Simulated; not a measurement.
# ClFH₂O₃W: single points with varied inputs

How do the results and run time of ClFH₂O₃W respond when the settings are drawn wide?

The runs use an electronic-structure code, Gaussian basis; the settings change from run to run.

## 1. The geometry

The geometry comes from an earlier relaxation with PBE0-D4 in a triple-zeta def2 set; it is a stationary point, not always the lowest conformer. W takes a core potential in def2 sets; no spin-orbit term is included.

8 atoms, charge 0, spin multiplicity 1.

Atoms are counted from 1 here; the program's logs count them from 0.

Bond lengths: O1–W2 1.679 Å, W2–O3 1.890 Å, W2–O4 1.863 Å, W2–F5 1.893 Å, W2–Cl6 2.300 Å, O3–H7 0.962 Å, O4–H8 0.959 Å. Angles: O1–W2–O3 110.4°, O1–W2–O4 102.2°, O1–W2–F5 100.1°, O1–W2–Cl6 108.3°, O3–W2–O4 87.5°, O3–W2–F5 82.4°, O3–W2–Cl6 140.7°, O4–W2–F5 157.6°, O4–W2–Cl6 90.9°, F5–W2–Cl6 84.4°, W2–O3–H7 117.8°, W2–O4–H8 130.4°.

## 2. B2GP-PLYP/ANO-RCC-VTZP

Options: high accuracy.

Contents of in.yaml:

```yaml
crystal:
  periodic: [false, false, false]
  atoms:
    - {symbol: O, position_ang: [-0.337710, 0.196231, 1.779483]}
    - {symbol: W, position_ang: [-0.096790, 0.249932, 0.118524]}
    - {symbol: O, position_ang: [1.504199, -0.642348, -0.344764]}
    - {symbol: O, position_ang: [-1.013363, -1.265336, -0.460934]}
    - {symbol: F, position_ang: [1.012453, 1.778184, -0.007321]}
    - {symbol: Cl, position_ang: [-1.703038, 1.617309, -0.799137]}
    - {symbol: H, position_ang: [2.317187, -0.127688, -0.359427]}
    - {symbol: H, position_ang: [-1.590837, -1.863385, 0.017677]}
basis:
  gaussian: {orbitals: ANO-RCC-VTZP}
hamiltonian: {xc: {name: B2GP-PLYP}}
accuracy: high
```

Run with:

```bash
dft run in.yaml --threads 4 --pin off --events-out ev --progress --plain --max-ram 11315MiB
```

Output:

```text
Functional definition: B2GP-PLYP
  name "B2GP-PLYP"
  cite "Karton, Tarnopolsky, Lamère, Schatz & Martin, J. Phys. Chem. A 112, 12868 (2008) doi:10.1021/jp801805p"
  cite "Becke, Phys. Rev. A 38, 3098 (1988) doi:10.1103/PhysRevA.38.3098"
  cite "Lee, Yang & Parr, Phys. Rev. B 37, 785 (1988) doi:10.1103/PhysRevB.37.785"
  parameter a = 0.65
  parameter c = 0.36
  exchange = (1 - a)*b88_x + a*exact_x
  correlation = (1 - c)*lyp_c + c*(mp2_os + mp2_ss)
5470 factors; integrals over basis functions are off by at most 5.8e-9 eV
mean field evaluation 1: about -460713.4618 eV, gradient 1.0e2 eV
mean field evaluation 2: about -460713.8021 eV, gradient 1.0e2 eV
mean field evaluation 4: about -460728.3310 eV, gradient 3.2e1 eV
mean field evaluation 8: about -460729.7037 eV, gradient 1.2e0 eV
mean field evaluation 16: about -460729.7477 eV, gradient 1.9e-3 eV
mean field evaluation 32: about -460729.7477 eV, gradient 8.5e-8 eV
mean field -460729.74767664 eV, -16931.5059332770 hartree, gradient 8.6e-8 eV, S^2 0.000000; 0 other end points of the search recorded, 0 dependent functions left out
32 core orbitals not correlated: weight in the atoms' cores, before any rotation towards them, 1.000 or more for the frozen orbitals, at most 0.000 for the correlated occupied ones
reference -460729.74769979 eV, -16931.5059341279 hartree; 31, 31 occupied and 223, 223 virtual orbitals, 5470 factors
second order -80.66169541 eV of doubles, -0.00000000 eV of singles
Total energy: -460758.78591014 eV, -16932.5730686754 hartree
Relativity: scalar
```

Run time: 2.2 min. Hardware: 4 threads of Intel Xeon 6975P-C, shared host; peak memory 3.8 GiB.

## 3. BHLYP/def2-TZVPP

Options: atoms shaken by 0.08 Å, finite nuclei, high accuracy.

Contents of in.yaml:

```yaml
crystal:
  periodic: [false, false, false]
  atoms:
    - {symbol: O, position_ang: [-0.292675, 0.279497, 1.776221]}
    - {symbol: W, position_ang: [-0.051640, 0.264487, -0.082387]}
    - {symbol: O, position_ang: [1.508245, -0.534004, -0.235844]}
    - {symbol: O, position_ang: [-0.953011, -1.195813, -0.490413]}
    - {symbol: F, position_ang: [0.984313, 1.897684, 0.053491]}
    - {symbol: Cl, position_ang: [-1.751307, 1.598345, -0.766650]}
    - {symbol: H, position_ang: [2.182745, -0.069424, -0.287683]}
    - {symbol: H, position_ang: [-1.633275, -1.882748, 0.095056]}
basis:
  gaussian: {orbitals: def2-TZVPP, nuclear_model: gaussian}
hamiltonian: {xc: {name: BHLYP}}
accuracy: high
output: {forces: true}
```

Same command.

Output, shortened:

```text
Functional definition: BHLYP
  name "BHLYP"
  cite "Becke, J. Chem. Phys. 98, 1372 (1993) doi:10.1063/1.464304"
  cite "Becke, Phys. Rev. A 38, 3098 (1988) doi:10.1103/PhysRevA.38.3098"
  cite "Lee, Yang & Parr, Phys. Rev. B 37, 785 (1988) doi:10.1103/PhysRevB.37.785"
[...]
4302 factors; integrals over basis functions are off by at most 3.9e-8 eV
[...]
mean field -23238.64169190 eV, -854.0043304604 hartree, gradient 2.2e-8 eV, S^2 0.000000; 0 other end points of the search recorded, 0 dependent functions left out
[...]
reference -23238.64172093 eV, -854.0043315272 hartree; 33, 33 occupied and 217, 217 virtual orbitals, 4302 factors
Total energy: -23238.64172093 eV, -854.0043315272 hartree
Atom 0 at    -0.292675     0.279497     1.776221 Å, force     0.620509    -0.471875    -7.774345 eV/Å
Atom 1 at    -0.051640     0.264487    -0.082387 Å, force    -3.180151     4.828302    12.194080 eV/Å
Atom 2 at     1.508245    -0.534004    -0.235844 Å, force    -5.585968    -7.802028    -0.781023 eV/Å
Atom 3 at    -0.953011    -1.195813    -0.490413 Å, force    -4.789435    -6.029983     1.902252 eV/Å
Atom 4 at     0.984313     1.897684     0.053491 Å, force    -0.162653    -0.819672    -1.009771 eV/Å
Atom 5 at    -1.751307     1.598345    -0.766650 Å, force    -0.432370     0.652109    -0.895236 eV/Å
Atom 6 at     2.182745    -0.069424    -0.287683 Å, force    10.193125     6.258676    -0.636597 eV/Å
Atom 7 at    -1.633275    -1.882748     0.095056 Å, force     3.336942     3.384470    -2.999360 eV/Å
Dipole moment:     0.005261    -0.819572    -0.544538 e Å
```

Wall time 14 s (4 threads of Intel Xeon 6975P-C, shared host); peak memory 1.8 GiB.

Largest force 13.495 eV/Å, dipole 4.73 D.

## 4. wB97/def2-SVP

Options: high accuracy.

Contents of in.yaml:

```yaml
crystal:
  periodic: [false, false, false]
  atoms:
    - {symbol: O, position_ang: [-0.337710, 0.196231, 1.779483]}
    - {symbol: W, position_ang: [-0.096790, 0.249932, 0.118524]}
    - {symbol: O, position_ang: [1.504199, -0.642348, -0.344764]}
    - {symbol: O, position_ang: [-1.013363, -1.265336, -0.460934]}
    - {symbol: F, position_ang: [1.012453, 1.778184, -0.007321]}
    - {symbol: Cl, position_ang: [-1.703038, 1.617309, -0.799137]}
    - {symbol: H, position_ang: [2.317187, -0.127688, -0.359427]}
    - {symbol: H, position_ang: [-1.590837, -1.863385, 0.017677]}
basis:
  gaussian: {orbitals: def2-SVP}
hamiltonian: {xc: {name: wB97}}
accuracy: high
```

Launched as before.

Output, shortened:

```text
Functional definition: wB97
  name "wB97"
  cite "Chai & Head-Gordon, J. Chem. Phys. 128, 084106 (2008) doi:10.1063/1.2834918"
  cite "Becke, J. Chem. Phys. 107, 8554 (1997) doi:10.1063/1.475007"
[...]
  # The coefficients of nought are those of the uniform gas.
[...]
      + integral(e_c_pw_opposite_spin*poly(b97_u_opposite, 1, cos1, cos2, cos3, cos4))
2566 factors; integrals over basis functions are off by at most 5.0e-8 eV
640 factors; integrals over basis functions are off by at most 2.6e-9 eV
[...]
mean field -23232.35864405 eV, -853.7734327105 hartree, gradient 6.4e-8 eV, S^2 0.000000; 0 other end points of the search recorded, 0 dependent functions left out
reference -23232.35864246 eV, -853.7734326522 hartree; 33, 33 occupied and 83, 83 virtual orbitals, 2566 factors
Total energy: -23232.35864246 eV, -853.7734326522 hartree
```

It took 8.5 s on 4 threads of Intel Xeon 6975P-C, shared host; peak memory 0.8 GiB.

## 5. SVWN5/def2-mTZVP

Options: high accuracy, the search for lower states set to full.

in.yaml, as its differences from that of step 4:

```diff
@@ -12,4 +12,6 @@
 basis:
-  gaussian: {orbitals: def2-SVP}
-hamiltonian: {xc: {name: wB97}}
+  gaussian: {orbitals: def2-mTZVP}
+hamiltonian: {xc: {name: SVWN5}}
 accuracy: high
+scf: {lower_state_search: full}
+output: {forces: true}
```

Same command.

Output, shortened:

```text
Functional definition: SVWN5
  name "SVWN5"
  cite "Dirac, Proc. Camb. Phil. Soc. 26, 376 (1930) doi:10.1017/S0305004100016108"
  cite "Slater, Phys. Rev. 81, 385 (1951) doi:10.1103/PhysRev.81.385"
  cite "Vosko, Wilk & Nusair, Can. J. Phys. 58, 1200 (1980) doi:10.1139/p80-159"
[...]
3011 factors; integrals over basis functions are off by at most 1.1e-8 eV
[...]
mean field -23145.56326943 eV, -850.5837615252 hartree, gradient 9.1e-8 eV, S^2 0.000000; 3 other end points of the search recorded, 0 dependent functions left out
[...]
reference -23145.56327377 eV, -850.5837616849 hartree; 33, 33 occupied and 122, 122 virtual orbitals, 3011 factors
Total energy: -23145.56327377 eV, -850.5837616849 hartree
Atom 0 at    -0.337710     0.196231     1.779483 Å, force    -0.140255    -0.034603     1.146846 eV/Å
Atom 1 at    -0.096790     0.249932     0.118524 Å, force    -0.075124    -0.008179    -0.901267 eV/Å
Atom 2 at     1.504199    -0.642348    -0.344764 Å, force    -0.530573    -0.567793     0.003072 eV/Å
Atom 3 at    -1.013363    -1.265336    -0.460934 Å, force     0.394816     0.207626    -0.633143 eV/Å
Atom 4 at     1.012453     1.778184    -0.007321 Å, force     0.287318     0.307511    -0.038189 eV/Å
Atom 5 at    -1.703038     1.617309    -0.799137 Å, force    -0.112614     0.113058    -0.043763 eV/Å
Atom 6 at     2.317187    -0.127688    -0.359427 Å, force     0.696456     0.488471    -0.017698 eV/Å
Atom 7 at    -1.590837    -1.863385     0.017677 Å, force    -0.520026    -0.506092     0.484140 eV/Å
Dipole moment:     0.013473    -0.482524    -0.040475 e Å
```

Run time: 5.5 s. Hardware: 4 threads of Intel Xeon 6975P-C, shared host; peak memory 0.66 GiB.

Largest force 1.156 eV/Å, dipole 2.33 D.

## 6. PBE/def2-TZVPP

Options: coordinates scaled by 0.92, a grid of angular degree 23, D3(BJ) dispersion.

Contents of in.yaml:

```yaml
crystal:
  periodic: [false, false, false]
  atoms:
    - {symbol: O, position_ang: [-0.310693, 0.180532, 1.637124]}
    - {symbol: W, position_ang: [-0.089047, 0.229937, 0.109042]}
    - {symbol: O, position_ang: [1.383863, -0.590960, -0.317183]}
    - {symbol: O, position_ang: [-0.932294, -1.164109, -0.424059]}
    - {symbol: F, position_ang: [0.931457, 1.635929, -0.006735]}
    - {symbol: Cl, position_ang: [-1.566795, 1.487925, -0.735206]}
    - {symbol: H, position_ang: [2.131812, -0.117473, -0.330673]}
    - {symbol: H, position_ang: [-1.463570, -1.714314, 0.016262]}
basis:
  gaussian: {orbitals: def2-TZVPP, final_grid: {core_spheres: 8, valence_spheres: 7, degree: 23}}
hamiltonian: {xc: {name: PBE}, dispersion: d3bj}
output: {forces: true}
```

The command is unchanged.

Output, shortened:

```text
Functional definition: PBE
  name "PBE"
  cite "Perdew, Burke & Ernzerhof, Phys. Rev. Lett. 77, 3865 (1996) doi:10.1103/PhysRevLett.77.3865"
  parent pbe
[...]
1356 factors; their error is unknown
[...]
mean field -23234.05883711 eV, -853.8359136531 hartree, gradient 6.5e-5 eV, S^2 0.000000; 0 other end points of the search recorded, 0 dependent functions left out
[...]
reference -23234.05888127 eV, -853.8359152760 hartree; 33, 33 occupied and 217, 217 virtual orbitals, 1356 factors
Total energy: -23234.27099177 eV, -853.8437101931 hartree
Atom 0 at    -0.310693     0.180532     1.637124 Å, force    -2.097010    -0.531035    14.546180 eV/Å
Atom 1 at    -0.089047     0.229937     0.109042 Å, force    -1.146656     2.040869    -6.876449 eV/Å
Atom 2 at     1.383863    -0.590960    -0.317183 Å, force     2.535759    -6.510347    -1.850744 eV/Å
Atom 3 at    -0.932294    -1.164109    -0.424059 Å, force    -1.228990    -3.934582    -5.114578 eV/Å
Atom 4 at     0.931457     1.635929    -0.006735 Å, force     4.827814     6.585908    -0.484859 eV/Å
Atom 5 at    -1.566795     1.487925    -0.735206 Å, force    -4.336534     3.614462    -2.449115 eV/Å
Atom 6 at     2.131812    -0.117473    -0.330673 Å, force     4.976416     2.569557    -0.225580 eV/Å
Atom 7 at    -1.463570    -1.714314     0.016262 Å, force    -3.530799    -3.834831     2.455145 eV/Å
Dipole moment:     0.070996    -0.395992    -0.052932 e Å
```

Wall time 1.3 s (4 threads of Intel Xeon 6975P-C, shared host); peak memory 0.35 GiB.

Largest force 14.706 eV/Å, dipole 1.95 D.

## 7. LC-wPBE/def2-TZVPD

Options: unrestricted orbitals.

Contents of in.yaml:

```yaml
crystal:
  periodic: [false, false, false]
  atoms:
    - {symbol: O, position_ang: [-0.337710, 0.196231, 1.779483]}
    - {symbol: W, position_ang: [-0.096790, 0.249932, 0.118524]}
    - {symbol: O, position_ang: [1.504199, -0.642348, -0.344764]}
    - {symbol: O, position_ang: [-1.013363, -1.265336, -0.460934]}
    - {symbol: F, position_ang: [1.012453, 1.778184, -0.007321]}
    - {symbol: Cl, position_ang: [-1.703038, 1.617309, -0.799137]}
    - {symbol: H, position_ang: [2.317187, -0.127688, -0.359427]}
    - {symbol: H, position_ang: [-1.590837, -1.863385, 0.017677]}
basis:
  gaussian: {orbitals: def2-TZVPD}
magnetization: {spin_polarized: true, initial_magnetization: 0}
hamiltonian: {xc: {name: LC-wPBE}}
```

Same command.

Output, shortened:

```text
Functional definition: LC-wPBE
  name "LC-wPBE"
  cite "Vydrov & Scuseria, J. Chem. Phys. 125, 234109 (2006) doi:10.1063/1.2409292"
  cite "Heyd & Scuseria, J. Chem. Phys. 120, 7274 (2004) doi:10.1063/1.1668634"
  cite "Ernzerhof & Perdew, J. Chem. Phys. 109, 3313 (1998) doi:10.1063/1.476928"
  cite "Perdew, Burke & Ernzerhof, Phys. Rev. Lett. 77, 3865 (1996) doi:10.1103/PhysRevLett.77.3865"
  parent pbe
[...]
1477 factors; their error is unknown
515 factors; integrals over basis functions are off by at most 3.8e-5 eV
[...]
mean field -23241.78631622 eV, -854.1198932724 hartree, gradient 5.8e-5 eV, S^2 0.000000; 0 other end points of the search recorded, 0 dependent functions left out
reference -23241.78631623 eV, -854.1198932728 hartree; 33, 33 occupied and 234, 234 virtual orbitals, 1477 factors
Total energy: -23241.78631623 eV, -854.1198932728 hartree
```

Wall time 4.2 s (4 threads of Intel Xeon 6975P-C, shared host); peak memory 0.81 GiB.

⟨S²⟩ 0.000.

## 8. wPBEh/def2-TZVP

in.yaml, as its differences from that of step 7:

```diff
@@ -12,4 +12,3 @@
 basis:
-  gaussian: {orbitals: def2-TZVPD}
-magnetization: {spin_polarized: true, initial_magnetization: 0}
-hamiltonian: {xc: {name: LC-wPBE}}
+  gaussian: {orbitals: def2-TZVP}
+hamiltonian: {xc: {name: wPBEh}}
```

Launched as before.

Output, shortened:

```text
Functional definition: wPBEh
  name "wPBEh"
  cite "Heyd, Scuseria & Ernzerhof, J. Chem. Phys. 118, 8207 (2003) doi:10.1063/1.1564060"
  cite "Krukau, Vydrov, Izmaylov & Scuseria, J. Chem. Phys. 125, 224106 (2006) doi:10.1063/1.2404663"
  cite "Heyd & Scuseria, J. Chem. Phys. 120, 7274 (2004) doi:10.1063/1.1668634"
  cite "Ernzerhof & Perdew, J. Chem. Phys. 109, 3313 (1998) doi:10.1063/1.476928"
  cite "Perdew, Burke & Ernzerhof, Phys. Rev. Lett. 77, 3865 (1996) doi:10.1103/PhysRevLett.77.3865"
  parent pbe
[...]
1365 factors; their error is unknown
96 factors; integrals over basis functions are off by at most 2.4e-7 eV
[...]
mean field -23237.68298424 eV, -853.9690986034 hartree, gradient 7.7e-5 eV, S^2 0.000000; 0 other end points of the search recorded, 0 dependent functions left out
reference -23237.68302315 eV, -853.9691000335 hartree; 33, 33 occupied and 180, 180 virtual orbitals, 1365 factors
Total energy: -23237.68302315 eV, -853.9691000335 hartree
```

Wall time 2 s (4 threads of Intel Xeon 6975P-C, shared host); peak memory 0.47 GiB.

## 9. wPBEh/def2-SVP

Options: atoms shaken by 0.08 Å, relativity set to scalar, the search for lower states set to light.

Contents of in.yaml:

```yaml
crystal:
  periodic: [false, false, false]
  atoms:
    - {symbol: O, position_ang: [-0.326752, 0.143539, 1.871568]}
    - {symbol: W, position_ang: [-0.238063, 0.366698, 0.166349]}
    - {symbol: O, position_ang: [1.501610, -0.636793, -0.338305]}
    - {symbol: O, position_ang: [-0.915339, -1.291942, -0.526031]}
    - {symbol: F, position_ang: [0.909578, 1.708400, 0.044774]}
    - {symbol: Cl, position_ang: [-1.671958, 1.591578, -0.684771]}
    - {symbol: H, position_ang: [2.231404, 0.025299, -0.453711]}
    - {symbol: H, position_ang: [-1.566640, -2.076287, 0.078104]}
basis:
  gaussian: {orbitals: def2-SVP}
hamiltonian: {xc: {name: wPBEh}, pseudopotentials: {relativity: scalar}}
scf: {lower_state_search: light}
```

Same command.

Output, shortened:

```text
Functional definition: wPBEh
  name "wPBEh"
  cite "Heyd, Scuseria & Ernzerhof, J. Chem. Phys. 118, 8207 (2003) doi:10.1063/1.1564060"
  cite "Krukau, Vydrov, Izmaylov & Scuseria, J. Chem. Phys. 125, 224106 (2006) doi:10.1063/1.2404663"
  cite "Heyd & Scuseria, J. Chem. Phys. 120, 7274 (2004) doi:10.1063/1.1668634"
  cite "Ernzerhof & Perdew, J. Chem. Phys. 109, 3313 (1998) doi:10.1063/1.476928"
  cite "Perdew, Burke & Ernzerhof, Phys. Rev. Lett. 77, 3865 (1996) doi:10.1103/PhysRevLett.77.3865"
  parent pbe
[...]
1092 factors; integrals over basis functions are off by at most 9.2e-4 eV
94 factors; integrals over basis functions are off by at most 3.3e-7 eV
[...]
mean field -23259.79277167 eV, -854.7816183052 hartree, gradient 3.4e-5 eV, S^2 0.000000; 0 other end points of the search recorded, 0 dependent functions left out
reference -23259.79284015 eV, -854.7816208217 hartree; 33, 33 occupied and 83, 83 virtual orbitals, 1092 factors
Total energy: -23259.79284015 eV, -854.7816208217 hartree
Relativity: scalar
```

Wall time 1.1 s (4 threads of Intel Xeon 6975P-C, shared host); peak memory 0.28 GiB.

## 10. PBEsol/def2-SVPD

This run has charge +1, multiplicity 2, atoms shaken by 0.03 Å, D3(BJ) dispersion, high accuracy, the search for lower states set to off.

Contents of in.yaml:

```yaml
crystal:
  periodic: [false, false, false]
  atoms:
    - {symbol: O, position_ang: [-0.310626, 0.248814, 1.791009]}
    - {symbol: W, position_ang: [-0.067375, 0.250636, 0.114347]}
    - {symbol: O, position_ang: [1.518650, -0.614884, -0.341880]}
    - {symbol: O, position_ang: [-1.038583, -1.272450, -0.454447]}
    - {symbol: F, position_ang: [1.028868, 1.785956, 0.016565]}
    - {symbol: Cl, position_ang: [-1.722683, 1.635217, -0.825286]}
    - {symbol: H, position_ang: [2.347185, -0.112591, -0.355812]}
    - {symbol: H, position_ang: [-1.608249, -1.854731, 0.018624]}
basis:
  gaussian: {orbitals: def2-SVPD}
total_charge: 1
magnetization: {spin_polarized: true, initial_magnetization: 1}
hamiltonian: {xc: {name: PBEsol}, dispersion: d3bj}
accuracy: high
scf: {lower_state_search: off}
output: {forces: true}
```

Launched as before.

Output, shortened:

```text
Functional definition: PBEsol
  name "PBEsol"
  cite "Perdew et al., Phys. Rev. Lett. 100, 136406 (2008) doi:10.1103/PhysRevLett.100.136406"
  cite "Perdew, Burke & Ernzerhof, Phys. Rev. Lett. 77, 3865 (1996) doi:10.1103/PhysRevLett.77.3865"
  parent pbesol
[...]
3397 factors; integrals over basis functions are off by at most 3.7e-9 eV
[...]
mean field -23162.70367558 eV, -851.2136598332 hartree, gradient 2.1e-8 eV, S^2 0.754315; 0 other end points of the search recorded, 0 dependent functions left out
[...]
reference -23162.70368062 eV, -851.2136600184 hartree; 33, 32 occupied and 137, 138 virtual orbitals, 3397 factors
Total energy: -23162.79240043 eV, -851.2169204113 hartree
Atom 0 at    -0.310626     0.248814     1.791009 Å, force     0.073457    -0.182981    -0.340806 eV/Å
Atom 1 at    -0.067375     0.250636     0.114347 Å, force     0.086687    -0.500807     0.868611 eV/Å
Atom 2 at     1.518650    -0.614884    -0.341880 Å, force    -0.432963    -0.100969     0.016613 eV/Å
Atom 3 at    -1.038583    -1.272450    -0.454447 Å, force     1.207608     1.791369    -1.048651 eV/Å
Atom 4 at     1.028868     1.785956     0.016565 Å, force    -0.351543     0.370437    -0.361469 eV/Å
Atom 5 at    -1.722683     1.635217    -0.825286 Å, force    -0.128502     0.163297    -0.152928 eV/Å
Atom 6 at     2.347185    -0.112591    -0.355812 Å, force     1.045829    -0.014360     0.006536 eV/Å
Atom 7 at    -1.608249    -1.854731     0.018624 Å, force    -1.500572    -1.525986     1.012095 eV/Å
Dipole moment:    -0.236115    -0.314480    -0.306563 e Å
Checks for a lower state left out: stability, starts, cluster_reference, orbital_swaps, neighbouring_geometries, increment
```

Wall time 6.5 s (4 threads of Intel Xeon 6975P-C, shared host); peak memory 0.67 GiB.

Largest force 2.401 eV/Å, ⟨S²⟩ 0.754.

## 11. The runs in one table

| level | charge | multiplicity | geometry | functions | energy (eV) | time |
| --- | --- | --- | --- | --- | --- | --- |
| B2GP-PLYP/ANO-RCC-VTZP | 0 | 1 | relaxed | 286 | -460758.786 | 2.2 min |
| BHLYP/def2-TZVPP | 0 | 1 | shaken | 250 | -23238.642 | 14 s |
| wB97/def2-SVP | 0 | 1 | relaxed | 116 | -23232.359 | 8.5 s |
| SVWN5/def2-mTZVP | 0 | 1 | relaxed | 155 | -23145.563 | 5.5 s |
| PBE/def2-TZVPP | 0 | 1 | scaled | 250 | -23234.271 | 1.3 s |
| LC-wPBE/def2-TZVPD | 0 | 1 | relaxed | 267 | -23241.786 | 4.2 s |
| wPBEh/def2-TZVP | 0 | 1 | relaxed | 213 | -23237.683 | 2 s |
| wPBEh/def2-SVP | 0 | 1 | shaken | 116 | -23259.793 | 1.1 s |
| PBEsol/def2-SVPD | 1 | 2 | shaken | 170 | -23162.792 | 6.5 s |

## 12. Outcome

| quantity | value |
| --- | --- |
| runs | 9 |
| quickest | wPBEh/def2-SVP, 1.1 s |
| slowest | B2GP-PLYP/ANO-RCC-VTZP, 2.2 min |
| spread of total energies, same state and geometry | 437613.2 eV |

In words: B2GP-PLYP/ANO-RCC-VTZP took 114 times as long as wPBEh/def2-SVP. The jobs differ in tasks and options as well as level. The totals spread over 437613 eV; they can't be compared across methods or bases. Some of these runs are scalar-relativistic and others not, which shifts the totals of all-electron atoms past neon by several eV an atom and more; core potentials, where a basis has them, take the core out of the total altogether. At the PBE0-D4/def2-TZVP geometry and in the same state, the sound runs without point charges leave forces up to 1.16 eV/Å (SVWN5/def2-mTZVP), against 14.7 eV/Å where the atoms were moved.
